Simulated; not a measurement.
**A two-dimensional sheet of ZrSeS: thickness against lattice constant**

Computed with an electronic-structure code (DFT PBE+D3(BJ), scalar-relativistic, plane waves, PAW, unless a step's input says otherwise).

## Step 1: The starting structure

The structure is trigonal, space group P3m1 (No. 156). The conventional cell has a = 3.750 Å, b = 3.750 Å, c = 6.235 Å, α = 90.00°, β = 90.00°, γ = 120.00°. Zr (site symmetry 3m) has 3 S at 2.57 Å and 3 Se at 2.70 Å as nearest neighbours. Se (site symmetry 3m) has 3 Zr at 2.70 Å as nearest neighbours. S (site symmetry 3m) is surrounded by 3 Zr at 2.57 Å.

As a file:

```
CELL_PARAMETERS angstrom
3.75002 0.00000 0.00000
-1.87501 3.24762 0.00000
0.00000 0.00000 6.23482
ATOMIC_POSITIONS crystal
Zr 0.66667 0.33333 0.01251
Se 0.33333 0.66667 0.75338
S 0.00000 0.00000 0.23411
```

Source of the structure: the Materials Project (structure only). Such an entry need not be the stable form.

## Step 7: Plan of the scan

Atoms count from 1 in the order of the input.

The lattice constant and the thickness of a sheet are varied, nothing relaxed.

First coordinate, lattice constant a of the sheet (both vectors scaled alike): 7 values from 3.405 to 3.997 Å. Second coordinate, thickness: height of S3 above Se1, all heights scaled alike: 7 values from 2.732 to 3.366 Å.

Nothing else is relaxed. Points are written as (first, second).

(The set-up runs are not shown.)

## Step 8: Grid point (3.405 Å, 2.943 Å)

input.yaml

```yaml
crystal:
  lattice:
    - [3.405, 0.0, 0.0]
    - [-1.7025, 2.9488164999, 0.0]
    - [0.0, 0.0, 32.1059203478]
  atoms:
    - { symbol: Se, position: [0.3333333333, 0.6666666667, 0.4541262348] }
    - { symbol: Zr, position: [0.6666666667, 0.3333333333, 0.5036825865] }
    - { symbol: S, position: [0.0, 0.0, 0.5457915716] }
  periodic: [true, true, false]
basis:
  ecutwfc: 420
kpoints:
  mp_grid: { grid: [12, 12, 1] }
hamiltonian:
  xc: pbe
  dispersion: d3bj
scf:
  occupations: { method: gaussian, width: 0.02 }
output:
  forces: true
  stress: true
  eigenvalues: true
```

Launch:

```
> dft run input.yaml --threads 1 --pin off --max-ram 3072MiB --backend cpu --events-out ev --progress --plain --runs-dir out
```

Q: Estimate wall time and peak memory on 1 thread of Arm Neoverse V1, shared host.

About 12 s, with a peak of 0.49 GiB.
